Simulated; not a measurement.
# TiSi: a test of stability by relaxation, part 3 of 3

Aim: for TiSi, disturb the structure and relax it again and break the symmetry and see whether a relaxation comes back.

DFT PBEsol, scalar-relativistic, plane waves, PAW.

### 9 Relaxing from there

input.yaml

```yaml
crystal:
  lattice:
    - [1.802669726, -2.0662876281, 0.0]
    - [1.802669726, 2.0662876281, 0.0]
    - [0.0, 0.0, 3.792704481]
  atoms:
    - { symbol: Ti, position: [0.4835362891, 0.4947692703, -0.0054791449] }
    - { symbol: Si, position: [0.0164637109, 0.0052307297, 0.5054791449] }
basis:
  ecutwfc: 420
kpoints:
  mp_grid: { grid: [12, 12, 10] }
hamiltonian:
  xc: pbesol
scf:
  occupations: { method: gaussian, width: 0.15 }
output:
  forces: true
  stress: true
  eigenvalues: true
relax:
  adjacent_minimum: "off"
  f_tol: 0.01
  max_steps: 80
  cell: { stress_tol: 0.1 }
```

Command:

```bash
$ dft run input.yaml --threads 2 --pin off --max-ram 5120MiB --backend cpu --events-out ev --progress --plain --runs-dir out
```

What it wrote:

```text
Warning: RAYON_NUM_THREADS=2 ignored (pool sized by the plan → 2); use --threads N
Engine: dft, x86_64-unknown-linux-gnu
Pseudopotentials: kind: paw
Pseudopotential: Ti, paw, valence charge 12, recommended cutoff 420 eV (normal), Ti.paw
Pseudopotential: Si, paw, valence charge 4, recommended cutoff 420 eV (normal), Si.paw
Functional definition: PBEsol
  exchange = pbesol_x
  correlation = pbesol_c
Crystal: 2 atoms, lattice volume = 28.254 Å³
Basis set: ecut = 420 eV, 561 PW (Γ), exchange–correlation on 40×40×54 points (8 copies of the dense FFT grid, shifted against one another)
Bands: 12, of which v1, the nominal top of the filled ones, is band 8 counted from 1 (7 counted from 0)
Symmetry: 1 space group operations
Space group: P1 (ITA 1), of the structure as read, at distance tolerance 3.0e-5 Å
k-points: 724 of 1440 (time reversal used)
Non-local potential: Ti, projectors of the file, l = 0: 3, l = 1: 2, l = 2: 3, l = 3: 1
Non-local potential: Si, projectors of the file, l = 0: 2, l = 1: 2, l = 2: 2
PAW form: soft (Blöchl's): semilocal exchange-correlation on the pseudo side does not see the compensation charge
PAW frozen core: Ti, regenerated for the run's functional, and the local potential with it (the file was generated under x = pbe(κ = 0.804, μ = 0.2195149727645171), c = pbe(β = 0.06672455060314922))
PAW frozen core: Si, regenerated for the run's functional, and the local potential with it (the file was generated under x = pbe(κ = 0.804, μ = 0.2195149727645171), c = pbe(β = 0.06672455060314922))
PAW one-centre angular grid: Ti, 590 points (default); XC on 64 Gauss nodes
PAW one-centre angular grid: Si, 110 points (default); XC on 64 Gauss nodes
Initial density: superposition of atomic densities (neutral atoms: chi_scale 0, normalization atom), corrected by the library's trained network
Initial wavefunctions: pseudopotential atomic-orbital guess
Functional: x = pbesol(κ = 0.804, μ = 0.12345679012345678), c = pbesol(β = 0.046)
SCF iter   1: F=—  HF=-3096.615556 eV  |F-HF|=—  |Δ(HF+E_count)|=         —  Δρ=6.45e-3  dr2=7.93e-3  ethr=1.77e-3  ⟨swp⟩=5.0  Hψ=46265  notcnv=0
preconditioner: auto → none  [metal: Δε(μ)=0.006 eV  Ē_g=6.399 eV  σ=0.150 eV  W_gap=0.02  n_scr=6 (ndim 8)  ℏωp=19.8 eV  f_vac=0.000  D(μ)=1.05/eV (n_scr^D=6)  sad-step TF]
SCF iter   2: F=—  HF=-3096.613313 eV  |F-HF|=—  |Δ(HF+E_count)|=   2.24e-3  Δρ=3.07e-3  dr2=1.83e-3  ethr=4.96e-5  ⟨swp⟩=1.4  Hψ=15776  notcnv=0
SCF iter   3: F=—  HF=-3096.612801 eV  |F-HF|=—  |Δ(HF+E_count)|=   5.12e-4  Δρ=2.85e-4  dr2=1.48e-5  ethr=1.14e-5  ⟨swp⟩=3.0  Hψ=14842  notcnv=0
SCF iter   4: F=—  HF=-3096.612786 eV  |F-HF|=—  |Δ(HF+E_count)|=   1.47e-5  Δρ=1.14e-4  dr2=8.92e-6  ethr=9.26e-8  ⟨swp⟩=2.1  Hψ=13546  notcnv=0
SCF iter   5: F=—  HF=-3096.612783 eV  |F-HF|=—  |Δ(HF+E_count)|=   2.91e-6  Δρ=2.44e-5  dr2=1.35e-7  ethr=5.57e-8  ⟨swp⟩=2.0  Hψ=11441  notcnv=0
SCF iter   6: F=-3096.612783 eV  HF=-3096.612783 eV  |F-HF|=1.75e-9  |Δ(HF+E_count)|=   8.66e-9  Δρ=5.56e-6  dr2=5.13e-9  ethr=6.25e-10  ⟨swp⟩=4.6  Hψ=31986  notcnv=0
SCF 1 converged in 6 iterations: F = -3096.612783 eV  dr2 = 5.13e-9
relax step   1: F+E_penalty+E_count = -3096.61278327 eV  Δ(F+E_penalty+E_count) = +0.000e0 eV  max|allowed force component| = 4.930e-1 eV/Å  Δτ_max = 0.0000 Å  P = +0.503 GPa  Ω = 28.254 Å³  (6 SCF iters, dr2 threshold 1.00e-7 eV, accepted)
Crystal: 2 atoms, lattice volume = 28.170 Å³
Basis set: ecut = 420 eV, 565 PW (Γ), exchange–correlation on 40×40×54 points (8 copies of the dense FFT grid, shifted against one another)
Initial density: handed on by an earlier stage of this run
Initial wavefunctions: those handed on with the density
iter 1 solved again at ethr=7.92e-5 eV; its pass at ethr=3.10e-3 eV (dr2=1.27e-2 eV) is discarded
SCF iter   1: F=—  HF=-3096.642954 eV  |F-HF|=—  |Δ(HF+E_count)|=         —  Δρ=6.13e-3  dr2=1.29e-2  ethr=7.92e-5  ⟨swp⟩=1.0  Hψ=51683  notcnv=0
preconditioner: auto → none  [metal: Δε(μ)=0.014 eV  Ē_g=6.386 eV  σ=0.150 eV  W_gap=0.05  n_scr=6 (ndim 8)  ℏωp=19.8 eV  f_vac=0.000  D(μ)=1.08/eV (n_scr^D=6)]
SCF iter   2: F=—  HF=-3096.639063 eV  |F-HF|=—  |Δ(HF+E_count)|=   3.89e-3  Δρ=2.34e-3  dr2=9.22e-4  ethr=7.92e-5  ⟨swp⟩=2.0  Hψ=11433  notcnv=0
SCF iter   3: F=—  HF=-3096.638865 eV  |F-HF|=—  |Δ(HF+E_count)|=   1.97e-4  Δρ=1.03e-3  dr2=1.08e-4  ethr=5.76e-6  ⟨swp⟩=2.1  Hψ=11594  notcnv=0
SCF iter   4: F=—  HF=-3096.638831 eV  |F-HF|=—  |Δ(HF+E_count)|=   3.41e-5  Δρ=3.78e-4  dr2=1.10e-5  ethr=6.74e-7  ⟨swp⟩=1.7  Hψ=10743  notcnv=0
SCF iter   5: F=—  HF=-3096.638834 eV  |F-HF|=—  |Δ(HF+E_count)|=   2.79e-6  Δρ=5.52e-5  dr2=2.20e-7  ethr=6.91e-8  ⟨swp⟩=1.5  Hψ=10669  notcnv=0
SCF iter   6: F=-3096.638834 eV  HF=-3096.638834 eV  |F-HF|=2.26e-9  |Δ(HF+E_count)|=   9.11e-8  Δρ=7.01e-6  dr2=3.03e-9  ethr=1.25e-9  ⟨swp⟩=4.3  Hψ=29680  notcnv=0
SCF 2 converged in 6 iterations: F = -3096.638834 eV  dr2 = 3.03e-9
relax step   2: F+E_penalty+E_count = -3096.63883396 eV  Δ(F+E_penalty+E_count) = -2.605e-2 eV  max|allowed force component| = 8.902e-2 eV/Å  Δτ_max = 0.0373 Å  P = +0.543 GPa  Ω = 28.170 Å³  energy of the carried Pulay correction = +1.482e-5 eV  (6 SCF iters, dr2 threshold 2.00e-7 eV, accepted)
Crystal: 2 atoms, lattice volume = 28.278 Å³
Basis set: ecut = 420 eV, 567 PW (Γ), exchange–correlation on 40×40×54 points (8 copies of the dense FFT grid, shifted against one another)
iter 1 solved again at ethr=4.71e-6 eV; its pass at ethr=3.10e-3 eV (dr2=7.54e-4 eV) is discarded
SCF iter   1: F=—  HF=-3096.640882 eV  |F-HF|=—  |Δ(HF+E_count)|=         —  Δρ=1.69e-3  dr2=7.83e-4  ethr=4.71e-6  ⟨swp⟩=2.5  Hψ=54044  notcnv=0
preconditioner: auto → none  [metal: Δε(μ)=0.018 eV  Ē_g=6.363 eV  σ=0.150 eV  W_gap=0.07  n_scr=6 (ndim 8)  ℏωp=19.8 eV  f_vac=0.000  D(μ)=1.08/eV (n_scr^D=6)]
SCF iter   2: F=—  HF=-3096.640646 eV  |F-HF|=—  |Δ(HF+E_count)|=   2.36e-4  Δρ=6.45e-4  dr2=6.53e-5  ethr=4.71e-6  ⟨swp⟩=2.0  Hψ=11245  notcnv=0
SCF iter   3: F=—  HF=-3096.640593 eV  |F-HF|=—  |Δ(HF+E_count)|=   5.28e-5  Δρ=2.51e-4  dr2=9.02e-6  ethr=4.08e-7  ⟨swp⟩=2.2  Hψ=12017  notcnv=0
SCF iter   4: F=—  HF=-3096.640593 eV  |F-HF|=—  |Δ(HF+E_count)|=   7.69e-7  Δρ=7.72e-5  dr2=4.16e-7  ethr=5.63e-8  ⟨swp⟩=2.1  Hψ=11311  notcnv=0
iter 5 did not close the SCF: its close was put off for the readings that it lacked (scf_convergence_deferred on its scf_iter line)
SCF iter   5: F=-3096.640593 eV  HF=-3096.640593 eV  |F-HF|=6.28e-11  |Δ(HF+E_count)|=   1.58e-7  Δρ=7.07e-6  dr2=4.53e-9  ethr=2.60e-9  ⟨swp⟩=2.1  Hψ=13340  notcnv=0
SCF iter   6: F=-3096.640593 eV  HF=-3096.640593 eV  |F-HF|=3.27e-11  |Δ(HF+E_count)|=  9.65e-10  Δρ=1.48e-6  dr2=1.93e-10  ethr=2.83e-11  ⟨swp⟩=1.1  Hψ=25991  notcnv=0
SCF 3 converged in 6 iterations: F = -3096.640593 eV  dr2 = 1.93e-10
relax step   3: F+E_penalty+E_count = -3096.64059268 eV  Δ(F+E_penalty+E_count) = -1.759e-3 eV  max|allowed force component| = 2.408e-2 eV/Å  Δτ_max = 0.0100 Å  P = -0.099 GPa  Ω = 28.278 Å³  energy of the carried Pulay correction = -4.157e-6 eV  (6 SCF iters, dr2 threshold 2.00e-7 eV, accepted)
iter 1 solved again at ethr=5.09e-7 eV; its pass at ethr=3.10e-3 eV (dr2=8.15e-5 eV) is discarded
SCF iter   1: F=—  HF=-3096.640858 eV  |F-HF|=—  |Δ(HF+E_count)|=         —  Δρ=6.60e-4  dr2=8.32e-5  ethr=5.09e-7  ⟨swp⟩=2.4  Hψ=51768  notcnv=0
preconditioner: auto → none  [metal: Δε(μ)=0.016 eV  Ē_g=6.368 eV  σ=0.150 eV  W_gap=0.06  n_scr=6 (ndim 8)  ℏωp=19.8 eV  f_vac=0.000  D(μ)=1.08/eV (n_scr^D=6)]
SCF iter   2: F=—  HF=-3096.640795 eV  |F-HF|=—  |Δ(HF+E_count)|=   6.27e-5  Δρ=2.69e-4  dr2=8.81e-6  ethr=5.09e-7  ⟨swp⟩=2.4  Hψ=11279  notcnv=0
SCF iter   3: F=—  HF=-3096.640795 eV  |F-HF|=—  |Δ(HF+E_count)|=   6.49e-7  Δρ=7.36e-5  dr2=1.08e-6  ethr=5.51e-8  ⟨swp⟩=2.3  Hψ=12169  notcnv=0
iter 4 did not close the SCF: its close was put off for the readings that it lacked (scf_convergence_deferred on its scf_iter line)
SCF iter   4: F=-3096.640795 eV  HF=-3096.640795 eV  |F-HF|=7.26e-9  |Δ(HF+E_count)|=   1.60e-7  Δρ=2.73e-5  dr2=6.51e-8  ethr=6.77e-9  ⟨swp⟩=2.1  Hψ=11597  notcnv=0
iter 5 did not close the SCF: its close was put off for the readings that it lacked (scf_convergence_deferred on its scf_iter line)
SCF iter   5: F=-3096.640795 eV  HF=-3096.640795 eV  |F-HF|=3.44e-10  |Δ(HF+E_count)|=   1.70e-8  Δρ=4.05e-6  dr2=1.23e-9  ethr=4.07e-10  ⟨swp⟩=2.4  Hψ=13551  notcnv=0
SCF iter   6: F=-3096.640795 eV  HF=-3096.640795 eV  |F-HF|=2.09e-11  |Δ(HF+E_count)|=  5.16e-10  Δρ=8.00e-7  dr2=4.62e-11  ethr=7.68e-12  ⟨swp⟩=1.0  Hψ=25971  notcnv=0
SCF 4 converged in 6 iterations: F = -3096.640795 eV  dr2 = 4.62e-11
relax step   4: F+E_penalty+E_count = -3096.64079457 eV  Δ(F+E_penalty+E_count) = -2.019e-4 eV  max|allowed force component| = 1.221e-2 eV/Å  Δτ_max = 0.0048 Å  P = -0.004 GPa  Ω = 28.254 Å³  energy of the carried Pulay correction = +2.569e-8 eV  (6 SCF iters, dr2 threshold 1.12e-7 eV, accepted)
Crystal: 2 atoms, lattice volume = 28.250 Å³
iter 1 solved again at ethr=5.08e-7 eV; its pass at ethr=3.10e-3 eV (dr2=8.13e-5 eV) is discarded
SCF iter   1: F=—  HF=-3096.640934 eV  |F-HF|=—  |Δ(HF+E_count)|=         —  Δρ=6.76e-4  dr2=8.41e-5  ethr=5.08e-7  ⟨swp⟩=2.7  Hψ=52398  notcnv=0
preconditioner: auto → none  [metal: Δε(μ)=0.012 eV  Ē_g=6.369 eV  σ=0.150 eV  W_gap=0.04  n_scr=6 (ndim 8)  ℏωp=19.8 eV  f_vac=0.000  D(μ)=1.08/eV (n_scr^D=6)]
SCF iter   2: F=—  HF=-3096.640873 eV  |F-HF|=—  |Δ(HF+E_count)|=   6.16e-5  Δρ=2.75e-4  dr2=9.01e-6  ethr=5.08e-7  ⟨swp⟩=2.4  Hψ=11571  notcnv=0
SCF iter   3: F=—  HF=-3096.640871 eV  |F-HF|=—  |Δ(HF+E_count)|=   2.27e-6  Δρ=6.08e-5  dr2=4.99e-7  ethr=5.63e-8  ⟨swp⟩=2.6  Hψ=12048  notcnv=0
SCF iter   4: F=—  HF=-3096.640871 eV  |F-HF|=—  |Δ(HF+E_count)|=   1.25e-8  Δρ=1.96e-5  dr2=8.63e-8  ethr=3.12e-9  ⟨swp⟩=2.1  Hψ=12114  notcnv=0
iter 5 did not close the SCF: its close was put off for the readings that it lacked (scf_convergence_deferred on its scf_iter line)
SCF iter   5: F=-3096.640871 eV  HF=-3096.640871 eV  |F-HF|=2.52e-10  |Δ(HF+E_count)|=   1.23e-8  Δρ=3.32e-6  dr2=8.51e-10  ethr=5.39e-10  ⟨swp⟩=2.1  Hψ=11554  notcnv=0
SCF iter   6: F=-3096.640871 eV  HF=-3096.640871 eV  |F-HF|=2.18e-11  |Δ(HF+E_count)|=  3.24e-10  Δρ=8.95e-7  dr2=6.06e-11  ethr=5.32e-12  ⟨swp⟩=1.8  Hψ=26751  notcnv=0
SCF 5 converged in 6 iterations: F = -3096.640871 eV  dr2 = 6.06e-11
relax step   5: F+E_penalty+E_count = -3096.64087058 eV  Δ(F+E_penalty+E_count) = -7.601e-5 eV  max|allowed force component| = 1.515e-3 eV/Å  Δτ_max = 0.0049 Å  P = -0.022 GPa  Ω = 28.250 Å³  energy of the carried Pulay correction = +8.061e-7 eV  (6 SCF iters, dr2 threshold 9.31e-9 eV, accepted)
Initial wavefunctions: pseudopotential atomic-orbital guess (no wavefunctions were taken with the density)
iter 1 solved again at ethr=4.15e-8 eV; its pass at ethr=3.10e-3 eV (dr2=6.64e-6 eV) is discarded
SCF iter   1: F=—  HF=-3096.640910 eV  |F-HF|=—  |Δ(HF+E_count)|=         —  Δρ=1.88e-6  dr2=6.29e-10  ethr=4.15e-8  ⟨swp⟩=2.9  Hψ=69170  notcnv=0
eigensolver tolerance schedule: the retry pair's looser diagonalisation over-reported the residual by 10560.43 of it (diagonalisation noise at 0.16 of the residual, at the tolerance the schedule requests for it); recorded, not acted on — ethr = c·dr2/N_el stays at c = 1.0e-1
preconditioner: auto → none  [metal: Δε(μ)=0.011 eV  Ē_g=6.369 eV  σ=0.150 eV  W_gap=0.04  n_scr=6 (ndim 8)  ℏωp=19.8 eV  f_vac=0.000  D(μ)=1.08/eV (n_scr^D=6)]
SCF iter   2: F=—  HF=-3096.640869 eV  |F-HF|=—  |Δ(HF+E_count)|=   4.03e-5  Δρ=1.09e-6  dr2=3.44e-10  ethr=3.93e-12  ⟨swp⟩=2.9  Hψ=16095  notcnv=0
SCF iter   3: F=—  HF=-3096.640869 eV  |F-HF|=—  |Δ(HF+E_count)|=  2.50e-11  Δρ=7.31e-7  dr2=9.83e-11  ethr=2.15e-12  ⟨swp⟩=1.0  Hψ=8712  notcnv=0
iter 4 did not close the SCF: its close was put off for the readings that it lacked (scf_convergence_deferred on its scf_iter line)
SCF iter   4: F=-3096.640869 eV  HF=-3096.640869 eV  |F-HF|=5.46e-12  |Δ(HF+E_count)|=  1.59e-11  Δρ=1.34e-7  dr2=6.20e-12  ethr=1.00e-12  ⟨swp⟩=2.1  Hψ=10536  notcnv=0
iter 5 did not close the SCF: its close was put off for the readings that it lacked (scf_convergence_deferred on its scf_iter line)
SCF iter   5: F=-3096.640869 eV  HF=-3096.640869 eV  |F-HF|=2.73e-12  |Δ(HF+E_count)|=  9.09e-13  Δρ=9.38e-8  dr2=3.70e-12  ethr=1.00e-12  ⟨swp⟩=1.0  Hψ=8688  notcnv=0
iter 6 did not close the SCF: its close was put off for the readings that it lacked (scf_convergence_deferred on its scf_iter line)
SCF iter   6: F=-3096.640869 eV  HF=-3096.640869 eV  |F-HF|=0.00e0  |Δ(HF+E_count)|=  9.09e-13  Δρ=4.25e-8  dr2=6.67e-13  ethr=1.00e-12  ⟨swp⟩=1.0  Hψ=8688  notcnv=0
iter 7 did not close the SCF: its close was put off for the readings that it lacked (scf_convergence_deferred on its scf_iter line)
SCF iter   7: F=-3096.640869 eV  HF=-3096.640869 eV  |F-HF|=0.00e0  |Δ(HF+E_count)|=  4.55e-13  Δρ=2.06e-8  dr2=1.48e-13  ethr=1.00e-12  ⟨swp⟩=1.0  Hψ=8688  notcnv=0
SCF iter   8: F=-3096.640869 eV  HF=-3096.640869 eV  |F-HF|=0.00e0  |Δ(HF+E_count)|=  4.55e-13  Δρ=6.27e-9  dr2=1.33e-14  ethr=1.00e-12  ⟨swp⟩=1.1  Hψ=20322  notcnv=0
SCF 6 converged in 8 iterations: F = -3096.640869 eV  dr2 = 1.33e-14
relax step   6: F+E_penalty+E_count = -3096.64086921 eV  Δ(F+E_penalty+E_count) = +1.369e-6 eV  max|allowed force component| = 1.516e-3 eV/Å  Δτ_max = 0.0000 Å  P = -0.022 GPa  Ω = 28.250 Å³  stress off target by 4.02e-2 GPa  SCF on the basis re-selected at this cell (its energy is not comparable with the rows above)  (8 SCF iters)
basis re-selected at this cell: Δ(F+E_penalty+E_count) = +1.369e-6 eV, ΔP = -0.000 GPa vs the last step (what re-selecting the basis moved, of the pressure what is left beyond the Pulay correction that the steps carried, after the strain that the cell walked since its last selection, with what the two solves' SCF thresholds leave and, on support functions, any second-order correction that the steps lacked; it is no measure of the basis error at this ecutwfc). This SCF's stress stands 4.02e-2 GPa from its target on what of the cell is left free (relax.cell.stress_tol is 1.00e-1 GPa) and its largest allowed force component is 1.52e-3 eV/Å (relax.f_tol is 1.00e-2 eV/Å): within both
SCF converged after 8 iterations
Free energy (F): -3096.640869 eV
Harris-Foulkes:  -3096.640869 eV  (|F-HF|=0.00e0)
Internal energy: -3096.628774 eV  (E = F + TS)
E sigma→0 (E₀):  -3096.634822 eV
Entropy (-TS):   -0.012095 eV (-6.048 meV/atom)
Fermi energy:    13.876590 eV
--- Per-component energies (eV) ---
  E_band       = -119.809929
  E_kinetic    = 318.216312
  E_local      = -943.706545  (includes V_loc(G=0)·N_el)
  E_nonlocal   = 35.327116
  E_hartree    = 408.165838
  E_xc         = -154.148026
  E_vxc        = -172.005952  (∫ρ·V_xc dr)
  E_paw        = -1522.003129  (= ΣΔE_a)
  E_vpaw       = -173.972664  (= ΣTr[D̂ρ^β])
  E_aug_tail   = 0.000125  (compensation charges beyond the density's cutoff)
  E_ewald      = -1238.651411
  E_core_change = 0.170945  (= ΣΔE_core)
  E_smearing   = -0.012095  (= −TS)
  E_closure    = 0.000000  (closes the sum)
  Σ components = -3096.640869   (vs F -3096.640869, Δ=0.00e0)
--- Forces (eV/Å), atoms counted from 1 ---
  atom   1  Ti    -0.00146309     0.00056808    -0.00151617
  atom   2  Si     0.00146309    -0.00056808     0.00151616
  max |Σ_I F_I| component: 8.47e-9 eV/Å
--- Stress (GPa, compression-positive) ---
       -0.016814      -0.002296      -0.009126
       -0.002296      -0.014364      -0.003364
       -0.009126      -0.003364      -0.035971
  P = ⅓ Tr σ = -0.0224 GPa (-0.224 kbar)
--- Band table (eV; the first three rows and the last of 724) ---
  k-point 0: bands = ["-42.5285", "-19.0580", "-18.5951", "-18.4827", "1.8739", "11.2825", "12.0294", "12.5993", "15.6390", "16.2537", "16.9927", "19.3391"]
  k-point 1: bands = ["-42.5283", "-19.0626", "-18.5949", "-18.4825", "1.9709", "10.5167", "12.6260", "12.6375", "15.5016", "16.1701", "16.9991", "19.6132"]
  k-point 2: bands = ["-42.5278", "-19.0748", "-18.5945", "-18.4821", "2.2473", "9.4144", "12.6976", "13.3282", "15.1990", "15.9746", "17.0156", "20.3142"]
  k-point 723: bands = ["-42.3598", "-19.1229", "-19.0489", "-18.9248", "8.9017", "9.8686", "10.2753", "10.9781", "16.0683", "16.3349", "16.6825", "18.0356"]
--- Relaxed structure (5 steps of the walk, 5 accepted, 1 SCFs on fresh bases) ---
  F+E_penalty+E_count = -3096.64086921 eV   max|allowed force component| = 1.516e-3 eV/Å   (the final SCF, on the basis selected at the relaxed cell)
  cell:  # Å, volume = 28.2498 Å³
    - [1.8049936241251756, -2.063577938306295, -0.00018374746776391368]
    - [1.8050414105773802, 2.0636196281415002, 0.000284912117413109]
    - [0.00010642205128020716, 0.00043011613789676906, 3.792089363461414]
  atoms:
    - { symbol: Ti, position: [0.5000839831407408, 0.4999812957700792, 2.3378364970242564e-5] }
    - { symbol: Si, position: [-8.398314074075167e-5, 1.8704229920825694e-5, 0.4999766216350298] }
```

Run time: 2.7 min. Hardware: 2 threads of Intel Xeon at 2.50GHz (Skylake/Cascade Lake), shared host; peak memory 0.68 GiB.

Step by step:

| step | energy from step 1 (eV/cell) | largest force component (eV/Å) | pressure (GPa) | volume (Å³) |
| --- | --- | --- | --- | --- |
| 1 | 0.0000 | 0.4930 | 0.50 | 28.25 |
| 2 | -0.0261 | 0.0890 | 0.54 | 28.17 |
| 3 | -0.0278 | 0.0241 | -0.10 | 28.28 |
| 4 | -0.0280 | 0.0122 | 0.00 | 28.25 |
| 5 | -0.0281 | 0.0015 | -0.02 | 28.25 |
| 6 | -0.0281 | 0.0015 | -0.02 | 28.25 |

Step 1 is the start. Step 6 repeats the geometry before it on a plane-wave basis chosen anew for that cell, so its energy need not be comparable with the rows above.

|  | before | after | change |
| --- | --- | --- | --- |
| a (Å) | 2.742 | 2.742 | 0.0 % |
| b (Å) | 2.742 | 2.742 | 0.0 % |
| c (Å) | 3.793 | 3.792 | 0.0 % |
| α (°) | 90.00 | 89.99 | 0.0 % |
| γ (°) | 97.80 | 97.65 | -0.2 % |
| volume (Å³/atom) | 14.13 | 14.12 | 0.0 % |
| shortest distance (Å) | 2.533 | 2.618 | +3.3 % |
| space group (0.01 Å) | P1 | Cmmm | changed |

### 10 Summary of results

What follows sums up all 3 parts. Changes of volume or cell count from the first structure of part 1.

| quantity | value |
| --- | --- |
| cost of the disturbance (test of stability by relaxation, step 3) | 6.1 meV/atom |
| end of the relaxation, from the reference (test of stability by relaxation, step 3) | +0.0 meV/atom |
| final space group (test of stability by relaxation, step 3) | Cmmm (tolerance 0.05 Å; reference Cmmm) |
| volume change (test of stability by relaxation, step 3) | +0.02 % |
| cost of the disturbance (test of stability by relaxation, step 7) | 14.0 meV/atom |
| end of the relaxation, from the reference (test of stability by relaxation, step 7) | -0.0 meV/atom |
| final space group (test of stability by relaxation, step 7) | Cmmm (tolerance 0.05 Å; reference Cmmm) |
| volume change (test of stability by relaxation, step 7) | -0.02 % |

In words: Test of stability by relaxation, step 3: it comes back to the reference (within 1.5 meV/atom), so the structure resists this disturbance. Test of stability by relaxation, step 7: it comes back to the reference (within 1.5 meV/atom), so the structure resists this disturbance.
